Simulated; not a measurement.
**YPd3: stress in a strained cell**

Aim: deform YPd3 (zz strain of +2 %) and compute stress, forces and field gradients with LAPW, PAW and all-electron datasets made for the crystal.

Method: DFT LDA, scalar-relativistic.

### 1 The starting structure

Symmetry: Pm-3m, No. 221, cubic system. Conventional cell: a = 4.068 Å, b = 4.068 Å, c = 4.068 Å, α = 90.00°, β = 90.00°, γ = 90.00°. Around Y (site symmetry m-3m) lie 12 Pd at 2.88 Å. Around Pd (site symmetry 4/mmm) lie 4 Y at 2.88 Å and 8 Pd at 2.88 Å.

As a file:

```cif
data_structure
_symmetry_space_group_name_H-M 'P 1'
_symmetry_Int_Tables_number 1
_cell_length_a 4.0680
_cell_length_b 4.0680
_cell_length_c 4.0680
_cell_angle_alpha 90.000
_cell_angle_beta 90.000
_cell_angle_gamma 90.000
_cell_volume 67.32
loop_
_atom_site_label
_atom_site_type_symbol
_atom_site_fract_x
_atom_site_fract_y
_atom_site_fract_z
_atom_site_occupancy
Y1 Y 0.00000 0.00000 0.00000 1
Pd1 Pd 0.00000 0.50000 0.50000 1
Pd2 Pd 0.50000 0.00000 0.50000 1
Pd3 Pd 0.50000 0.50000 0.00000 1
```

Atoms are numbered in the order of the input: Y1, Pd2, Pd3, Pd4.

### 2 The deformed structure

Space group Pm-3m before, P4/mmm after.

### 3 All-electron LAPW

input.yaml

```yaml
crystal:
  lattice:
    - [4.068, 0.0, 0.0]
    - [0.0, 4.068, 0.0]
    - [0.0, 0.0, 4.14936]
  atoms:
    - { symbol: "Y", position: [0.0, 0.0, 0.0] }
    - { symbol: Pd, position: [0.0, 0.5, 0.5] }
    - { symbol: Pd, position: [0.5, 0.0, 0.5] }
    - { symbol: Pd, position: [0.5, 0.5, 0.0] }
kpoints:
  mp_grid: { grid: [8, 8, 8] }
  band_path:
    path:
      - [0.0, 0.0, 0.0]
      - [0.0, 0.5, 0.0]
      - [0.5, 0.5, 0.0]
      - [0.0, 0.0, 0.0]
      - [0.0, 0.0, 0.5]
      - [0.0, 0.5, 0.5]
      - [0.5, 0.5, 0.5]
      - [0.0, 0.0, 0.5]
      - [0.0, 0.5, 0.0]
    npoints: 5
scf:
  occupations: { method: fermi_dirac, width: 0.05 }
hamiltonian:
  xc: lda
  pseudopotentials: { kind: all_electron, lapw: { basis_error: 0.001 } }
output:
  forces: true
  stress: true
  eigenvalues: true
```

Launch:

```sh
> dft run input.yaml --threads 1 --pin off --max-ram 4096MiB --backend cpu --events-out ev --progress --plain --runs-dir out
```

Standard output:

```text
LAPW: plane waves up to 7.956 Å⁻¹, error target 1.0e-3 eV per atom; small_component_spin mean_spin; Y in spheres of 1.438 Å, 27 of its electrons in bands, Dirac shells []; Pd in spheres of 1.438 Å, 18 of its electrons in bands, Dirac shells []
Engine: dft
Pseudopotentials: kind: all_electron
Pseudopotential: Y, LAPW, valence charge 27, Koelling and Harmon's equation, gaussian nucleus
Pseudopotential: Pd, LAPW, valence charge 18, Koelling and Harmon's equation, gaussian nucleus
Functional definition: SPW92
  exchange = slater_x
  correlation = pw_c
Crystal: 4 atoms, lattice volume = 68.666 Å³
Basis set: ecut = 241.1687415713867 eV, 595 PW (Γ), exchange–correlation at level 2
Bands: 49, of which v1, the nominal top of the filled ones, is band 41 counted from 1 (40 counted from 0)
Symmetry: 16 space group operations
Space group: P4/mmm (ITA 123), of the structure as read, at distance tolerance 4.1e-5 Å
k-points: 75 of 512
Non-local potential: Y, projectors of the file, none
Non-local potential: Pd, projectors of the file, none
Initial density: superposition of atomic densities (chi_scale 0.1, normalization cell, long waves kept (reshape's long-wave potential 0.00 eV rms))
Initial wavefunctions: plane waves of lowest kinetic energy (no species holds an atomic orbital)
Functional: x = slater, c = lda
iter 1 solved again at ethr=1.33e-2 eV; its pass at ethr=1.00e-1 eV (dr2=1.08e1 eV) is discarded
SCF iter   1: F=—  HF=-503562.812702 eV  |F-HF|=—  |Δ(HF+E_count)|=         —  Δρ=8.63e-2  dr2=1.08e1  ethr=1.33e-2  ⟨swp⟩=2.0  Hψ=24825  notcnv=0
preconditioner: auto → Kerker (q_TF=auto, 2.804 Å⁻¹)  [metal: Δε(μ)=0.028 eV  Ē_g=9.447 eV  σ=0.050 eV  W_gap=0.14  n_scr=26 (ndim 8)  ℏωp=28.0 eV  f_vac=0.000  D(μ)=2.95/eV (n_scr^D=26)]
SCF iter   2: F=—  HF=-503564.644146 eV  |F-HF|=—  |Δ(HF+E_count)|=    1.83e0  Δρ=4.93e-2  dr2=3.37e0  ethr=1.33e-2  ⟨swp⟩=3.0  Hψ=11098  notcnv=0
iter 3 solved again at ethr=1.53e-4 eV; its pass at ethr=4.16e-3 eV (dr2=1.24e-1 eV) is discarded
SCF iter   3: F=—  HF=-503555.647006 eV  |F-HF|=—  |Δ(HF+E_count)|=    9.00e0  Δρ=1.02e-2  dr2=1.24e-1  ethr=1.53e-4  ⟨swp⟩=2.0  Hψ=19163  notcnv=0
SCF iter   4: F=—  HF=-503555.489574 eV  |F-HF|=—  |Δ(HF+E_count)|=         —  Δρ=5.36e-3  dr2=1.93e-2  ethr=1.53e-4  ⟨swp⟩=2.0  Hψ=11400  notcnv=0
the basis was enlarged: its passes take 613.8 KiB over the memory plan, 1 of 1 planned eigensolver slots
SCF iter   5: F=—  HF=-503555.484521 eV  |F-HF|=—  |Δ(HF+E_count)|=   5.05e-3  Δρ=2.73e-3  dr2=7.47e-3  ethr=2.38e-5  ⟨swp⟩=2.0  Hψ=10776  notcnv=0
SCF iter   6: F=—  HF=-503555.487104 eV  |F-HF|=—  |Δ(HF+E_count)|=   2.58e-3  Δρ=2.30e-3  dr2=7.34e-3  ethr=9.22e-6  ⟨swp⟩=2.0  Hψ=10777  notcnv=0  recentre
SCF iter   7: F=—  HF=-503555.483985 eV  |F-HF|=—  |Δ(HF+E_count)|=   3.12e-3  Δρ=1.13e-3  dr2=1.54e-3  ethr=9.06e-6  ⟨swp⟩=2.0  Hψ=10604  notcnv=0
SCF iter   8: F=—  HF=-503555.483760 eV  |F-HF|=—  |Δ(HF+E_count)|=   2.24e-4  Δρ=2.82e-4  dr2=7.66e-5  ethr=1.91e-6  ⟨swp⟩=2.0  Hψ=10776  notcnv=0
SCF iter   9: F=—  HF=-503555.483753 eV  |F-HF|=—  |Δ(HF+E_count)|=   7.52e-6  Δρ=1.14e-4  dr2=2.07e-5  ethr=9.45e-8  ⟨swp⟩=2.0  Hψ=10776  notcnv=0
SCF iter  10: F=—  HF=-503555.483748 eV  |F-HF|=—  |Δ(HF+E_count)|=   4.86e-6  Δρ=3.30e-5  dr2=2.04e-6  ethr=2.55e-8  ⟨swp⟩=2.0  Hψ=10776  notcnv=0
SCF iter  11: F=—  HF=-503555.483747 eV  |F-HF|=—  |Δ(HF+E_count)|=   6.38e-7  Δρ=1.29e-5  dr2=1.75e-7  ethr=2.51e-9  ⟨swp⟩=2.0  Hψ=10776  notcnv=0
SCF iter  12: F=-503555.483747 eV  HF=-503555.483747 eV  |F-HF|=3.87e-8  |Δ(HF+E_count)|=   6.05e-9  Δρ=6.57e-6  dr2=4.96e-8  ethr=2.16e-10  ⟨swp⟩=2.0  Hψ=10776  notcnv=0
SCF 1 converged in 12 iterations: F = -503555.483747 eV  dr2 = 4.96e-8
NSCF: frozen V_eff on 41 k-points
SCF converged after 12 iterations
Free energy (F): -503555.483747 eV
Harris-Foulkes:  -503555.483747 eV  (|F-HF|=3.87e-8)
Internal energy: -503555.471012 eV  (E = F + TS)
E sigma→0 (E₀):  -503555.477379 eV
Entropy (-TS):   -0.012736 eV (-3.184 meV/atom)
Fermi energy:    18.578983 eV
--- Per-component energies (eV) ---
  E_band       = -3302.467183
  E_kinetic    = 524226.825874
  E_xc         = -14261.201437
  E_electrostatic = -1013521.095448  (all electrons and nuclei)
  E_smearing   = -0.012736  (= −TS)
  E_closure    = 0.000000  (closes the sum)
  E_atoms      = -503531.682308  (free atoms, spherical and without spin; not in F)
  Σ components = -503555.483747   (vs F -503555.483747, Δ=0.00e0)
  Basis errors (estimates in eV, not in F): energy 1.9e-4 per atom: plane waves 1.6e-4 (7.9e-5 summed), levels above the bands 1.3e-78, relativity 3.8e-9, radial functions 3.7e-5, core shells 1.6e-6; eigenvalues (radial functions only) 6.3e-7; not estimated: angular momenta, meshes, grids; target (lapw.basis_error) 1.0e-3; muffin-tin radii Y 1.438 Å, Pd 1.438 Å
--- Forces (eV/Å), atoms counted from 1 ---
  atom   1  Y     -0.00000000    -0.00000000     0.00000000
  atom   2  Pd     0.00000000     0.00000000     0.00000000
  atom   3  Pd    -0.00000000     0.00000000     0.00000000
  atom   4  Pd     0.00000000     0.00000000     0.00000000
  max |Σ_I F_I| component: 5.92e-31 eV/Å
--- Stress (GPa, compression-positive) ---
       -7.680916       0.000000       0.000000
        0.000000      -7.680916       0.000000
        0.000000       0.000000      -9.361823
  P = ⅓ Tr σ = -8.2412 GPa (-82.412 kbar)
--- Band table (eV; the first three rows and the last of 75) ---
  k-point 0: bands = ["-260.8372", "-260.8372", "-260.8367", "-126.0885", "-126.0877", "-126.0861", "-126.0861", "-126.0861", "-65.0810", "-65.0457", "-65.0306", "-30.9655", "-30.9655", "-30.9495", "-30.8990", "-30.8990", "-30.8821", "-30.7494", "-30.7260", "-30.7260", "-22.9028", "-2.9950", "-2.9924", "-2.9924", "12.3605", "13.9310", "13.9461", "14.2349", "14.3744", "14.3744", "14.3820", "16.3070", "16.4520", "16.4520", "17.5867", "17.7369", "18.1666", "18.5625", "18.5625", "18.6769", "21.9301", "22.2117", "22.2676", "22.2676", "22.3298", "24.5110", "24.5110", "24.6317", "28.9728"]
  k-point 1: bands = ["-260.8372", "-260.8372", "-260.8367", "-126.0885", "-126.0877", "-126.0861", "-126.0861", "-126.0861", "-65.0803", "-65.0463", "-65.0306", "-30.9625", "-30.9625", "-30.9451", "-30.9006", "-30.9006", "-30.8823", "-30.7545", "-30.7275", "-30.7275", "-22.9014", "-3.0141", "-2.9945", "-2.9945", "12.5457", "14.0452", "14.0500", "14.3231", "14.4397", "14.4779", "14.4779", "16.2307", "16.5046", "16.5046", "17.4938", "17.7406", "18.0695", "18.2717", "18.2717", "18.6771", "20.7318", "22.1382", "22.1382", "22.2228", "22.8464", "24.5934", "24.7349", "24.7349", "28.2133"]
  k-point 2: bands = ["-260.8372", "-260.8372", "-260.8367", "-126.0885", "-126.0877", "-126.0861", "-126.0861", "-126.0861", "-65.0786", "-65.0480", "-65.0306", "-30.9542", "-30.9542", "-30.9332", "-30.9052", "-30.9052", "-30.8828", "-30.7682", "-30.7312", "-30.7312", "-22.8980", "-3.0596", "-2.9996", "-2.9996", "13.0698", "14.2928", "14.3794", "14.5616", "14.6034", "14.7809", "14.7809", "16.0223", "16.6252", "16.6252", "17.2457", "17.6201", "17.6201", "17.6633", "17.8717", "18.6776", "19.1839", "21.6851", "21.6851", "21.9579", "23.0232", "24.5061", "25.5119", "25.5119", "27.3187"]
  k-point 74: bands = ["-260.8372", "-260.8372", "-260.8367", "-126.0885", "-126.0877", "-126.0861", "-126.0861", "-126.0861", "-65.0758", "-65.0406", "-65.0406", "-30.9883", "-30.9883", "-30.9712", "-30.9095", "-30.8457", "-30.8457", "-30.8193", "-30.7177", "-30.6885", "-22.8906", "-3.0738", "-3.0738", "-3.0564", "14.0800", "14.0800", "14.0870", "14.3882", "15.8457", "15.8457", "15.9274", "16.4647", "16.5673", "16.5673", "16.6394", "16.8119", "18.2500", "18.3041", "18.3041", "19.4181", "20.4179", "20.4568", "20.4568", "21.2145", "21.3470", "21.3470", "24.2003", "24.2321", "28.3556"]
```

Run time: 1.8 min. Hardware: 1 thread of Arm Neoverse V1, shared host; peak memory 0.74 GiB.

This run gives: pressure -8.24 GPa; no gap.

### 4 Frozen-core PAW

input.yaml

```yaml
crystal:
  lattice:
    - [4.068, 0.0, 0.0]
    - [0.0, 4.068, 0.0]
    - [0.0, 0.0, 4.14936]
  atoms:
    - { symbol: "Y", position: [0.0, 0.0, 0.0] }
    - { symbol: Pd, position: [0.0, 0.5, 0.5] }
    - { symbol: Pd, position: [0.5, 0.0, 0.5] }
    - { symbol: Pd, position: [0.5, 0.5, 0.0] }
kpoints:
  mp_grid: { grid: [8, 8, 8] }
scf:
  occupations: { method: fermi_dirac, width: 0.05 }
hamiltonian:
  xc: lda
  pseudopotentials: { kind: paw }
output:
  forces: true
  stress: true
  eigenvalues: true
  efg: { contact_densities: true }
```

Launch:

```sh
> dft run input.yaml --threads 1 --pin off --max-ram 4096MiB --backend cpu --events-out ev --progress --plain --runs-dir out
```

Standard output:

```text
Y, Pd: output.efg is read without spin–orbit coupling, which moves field gradients at and beside such atoms by some per cent and up to a factor of two; PAW files take it under magnetization.noncollinear and magnetization.spin_orbit
Engine: dft
Pseudopotentials: kind: paw
Pseudopotential: Y, paw, valence charge 11, recommended cutoff 420 eV (normal)
Pseudopotential: Pd, paw, valence charge 18, recommended cutoff 420 eV (normal)
Functional definition: SPW92
  exchange = slater_x
  correlation = pw_c
Crystal: 4 atoms, lattice volume = 68.666 Å³
Basis set: ecut = 420 eV, 1357 PW (Γ)
Bands: 39, of which v1, the nominal top of the filled ones, is band 33 counted from 1 (32 counted from 0)
Symmetry: 16 space group operations
Space group: P4/mmm (ITA 123), of the structure as read, at distance tolerance 4.1e-5 Å
k-points: 75 of 512
Non-local potential: Y, projectors of the file, l = 0: 3, l = 1: 2, l = 2: 2, l = 3: 1
Non-local potential: Pd, projectors of the file, l = 0: 2, l = 1: 2, l = 2: 2, l = 3: 1
PAW form: soft (Blöchl's): semilocal exchange-correlation on the pseudo side does not see the compensation charge
PAW frozen core: Y, regenerated for the run's functional, and the local potential with it (the file was generated under x = pbe(κ = 0.804, μ = 0.2195149727645171), c = pbe(β = 0.06672455060314922))
PAW frozen core: Pd, regenerated for the run's functional, and the local potential with it (the file was generated under x = pbe(κ = 0.804, μ = 0.2195149727645171), c = pbe(β = 0.06672455060314922))
PAW one-centre angular grid: Y, 590 points (default); XC on 64 Gauss nodes
PAW one-centre angular grid: Pd, 590 points (default); XC on 64 Gauss nodes
Initial density: superposition of atomic densities (neutral atoms: chi_scale 0, normalization atom), corrected by the library's trained network
Initial wavefunctions: pseudopotential atomic-orbital guess
Functional: x = slater, c = lda
SCF iter   1: F=—  HF=-24282.806601 eV  |F-HF|=—  |Δ(HF+E_count)|=         —  Δρ=1.25e-2  dr2=1.13e-1  ethr=1.77e-3  ⟨swp⟩=5.9  Hψ=10612  notcnv=0
preconditioner: auto → Kerker (q_TF=auto, 2.703 Å⁻¹)  [metal: Δε(μ)=0.057 eV  Ē_g=8.957 eV  σ=0.050 eV  W_gap=0.28  n_scr=26 (ndim 8)  ℏωp=28.0 eV  f_vac=0.000  D(μ)=2.04/eV (n_scr^D=18)]
SCF iter   2: F=—  HF=-24282.790215 eV  |F-HF|=—  |Δ(HF+E_count)|=   1.64e-2  Δρ=4.86e-3  dr2=1.72e-2  ethr=1.73e-4  ⟨swp⟩=2.0  Hψ=3810  notcnv=0  defer=61
SCF iter   3: F=—  HF=-24282.787164 eV  |F-HF|=—  |Δ(HF+E_count)|=   3.05e-3  Δρ=1.03e-3  dr2=9.73e-4  ethr=2.65e-5  ⟨swp⟩=2.0  Hψ=3243  notcnv=0  defer=61
SCF iter   4: F=—  HF=-24282.786985 eV  |F-HF|=—  |Δ(HF+E_count)|=   1.79e-4  Δρ=2.34e-4  dr2=5.79e-5  ethr=1.50e-6  ⟨swp⟩=2.0  Hψ=3481  notcnv=0  defer=61
SCF iter   5: F=—  HF=-24282.786962 eV  |F-HF|=—  |Δ(HF+E_count)|=   2.29e-5  Δρ=6.61e-5  dr2=3.43e-6  ethr=8.91e-8  ⟨swp⟩=2.0  Hψ=3974  notcnv=0  defer=61
SCF iter   6: F=-24282.786961 eV  HF=-24282.786961 eV  |F-HF|=3.57e-8  |Δ(HF+E_count)|=   6.43e-7  Δρ=8.21e-6  dr2=5.03e-8  ethr=1.54e-10  ⟨swp⟩=6.7  Hψ=12698  notcnv=0
SCF 1 converged in 6 iterations: F = -24282.786961 eV  dr2 = 5.03e-8
SCF converged after 6 iterations
Free energy (F): -24282.786961 eV
Harris-Foulkes:  -24282.786961 eV  (|F-HF|=3.57e-8)
Internal energy: -24282.774214 eV  (E = F + TS)
E sigma→0 (E₀):  -24282.780587 eV
Entropy (-TS):   -0.012748 eV (-3.187 meV/atom)
Fermi energy:    16.787471 eV
--- Per-component energies (eV) ---
  E_band       = -593.511337
  E_kinetic    = 1852.927276
  E_local      = -6579.550572  (includes V_loc(G=0)·N_el)
  E_nonlocal   = 722.088799
  E_hartree    = 2651.194913
  E_xc         = -677.191585
  E_vxc        = -835.724128  (∫ρ·V_xc dr)
  E_paw        = -13594.356649  (= ΣΔE_a)
  E_vpaw       = -1055.627235  (= ΣTr[D̂ρ^β])
  E_aug_tail   = 0.000537  (compensation charges beyond the density's cutoff)
  E_ewald      = -8660.258721
  E_core_change = 2.371787  (= ΣΔE_core)
  E_smearing   = -0.012748  (= −TS)
  E_closure    = 0.000000  (closes the sum)
  Σ components = -24282.786961   (vs F -24282.786961, Δ=0.00e0)
--- Forces (eV/Å), atoms counted from 1 ---
  atom   1  Y     -0.00000000     0.00000000     0.00000000
  atom   2  Pd     0.00000000    -0.00000000     0.00000000
  atom   3  Pd    -0.00000000     0.00000000     0.00000000
  atom   4  Pd     0.00000000    -0.00000000     0.00000000
  max |Σ_I F_I| component: 1.29e-28 eV/Å
--- Stress (GPa, compression-positive) ---
       -7.672777       0.000000       0.000000
        0.000000      -7.672777       0.000000
        0.000000       0.000000      -9.352684
  P = ⅓ Tr σ = -8.2327 GPa (-82.327 kbar)
--- PAW observables at the nuclei: V_zz in 10²¹ V/m², potentials from the cell's mean, atoms counted from 1 ---
  atom   1  Y  V_zz =    -0.028057   η = 0.0000   by run symmetry: allowed
            electrostatic potential = -5723.886699 V   contact ρ = 441942.688013 e/Å³
  atom   2  Pd V_zz =    -8.408384   η = 0.0702   by run symmetry: allowed
            electrostatic potential = -7253.249047 V   contact ρ = 862105.955445 e/Å³
  atom   3  Pd V_zz =    -8.408384   η = 0.0702   by run symmetry: allowed
            electrostatic potential = -7253.249047 V   contact ρ = 862105.955445 e/Å³
  atom   4  Pd V_zz =    -8.987460   η = 0.0000   by run symmetry: allowed
            electrostatic potential = -7253.218171 V   contact ρ = 862106.600701 e/Å³
--- Band table (eV; the first three rows and the last of 75) ---
  k-point 0: bands = ["-66.9044", "-66.8693", "-66.8542", "-32.7774", "-32.7774", "-32.7606", "-32.7118", "-32.7118", "-32.6952", "-32.5556", "-32.5323", "-32.5323", "-24.6971", "-4.7915", "-4.7889", "-4.7889", "10.5720", "12.1437", "12.1590", "12.4521", "12.5890", "12.5890", "12.5965", "14.5160", "14.6610", "14.6610", "15.7974", "15.9474", "16.3713", "16.7709", "16.7709", "16.8850", "20.1392", "20.4167", "20.4768", "20.4768", "20.5347", "22.7161", "22.7161"]
  k-point 1: bands = ["-66.9038", "-66.8699", "-66.8542", "-32.7745", "-32.7745", "-32.7563", "-32.7133", "-32.7133", "-32.6954", "-32.5606", "-32.5337", "-32.5337", "-24.6958", "-4.8106", "-4.7910", "-4.7910", "10.7573", "12.2579", "12.2624", "12.5401", "12.6542", "12.6922", "12.6922", "14.4399", "14.7135", "14.7135", "15.7045", "15.9511", "16.2745", "16.4805", "16.4805", "16.8852", "18.9398", "20.3465", "20.3465", "20.4279", "21.0529", "22.7985", "22.9412"]
  k-point 2: bands = ["-66.9021", "-66.8716", "-66.8542", "-32.7664", "-32.7664", "-32.7449", "-32.7178", "-32.7178", "-32.6959", "-32.5737", "-32.5374", "-32.5374", "-24.6924", "-4.8561", "-4.7960", "-4.7960", "11.2816", "12.5052", "12.5911", "12.7778", "12.8177", "12.9945", "12.9945", "14.2318", "14.8338", "14.8338", "15.4568", "15.8297", "15.8297", "15.8720", "16.0792", "16.8858", "17.3931", "19.8924", "19.8924", "20.1632", "21.2297", "22.7114", "23.7197"]
  k-point 74: bands = ["-66.8993", "-66.8642", "-66.8642", "-32.8011", "-32.8011", "-32.7839", "-32.7137", "-32.6590", "-32.6590", "-32.6325", "-32.5223", "-32.4936", "-24.6849", "-4.8702", "-4.8702", "-4.8528", "12.2954", "12.2954", "12.3023", "12.5999", "14.0562", "14.0562", "14.1374", "14.6776", "14.7799", "14.7799", "14.8464", "15.0188", "16.4572", "16.5112", "16.5112", "17.6297", "18.6250", "18.6637", "18.6637", "19.4214", "19.5538", "19.5538", "22.4051"]
```

Wall time 11 s (1 thread of Arm Neoverse V1, shared host); peak memory 0.45 GiB.

In short: pressure -8.23 GPa; no gap; Vzz Y1 -0.03 (η = 0.00), Pd2 -8.41 (η = 0.07), Pd4 -8.99 (η = 0.00) (10²¹ V/m²).

[end of part 1 of 2]
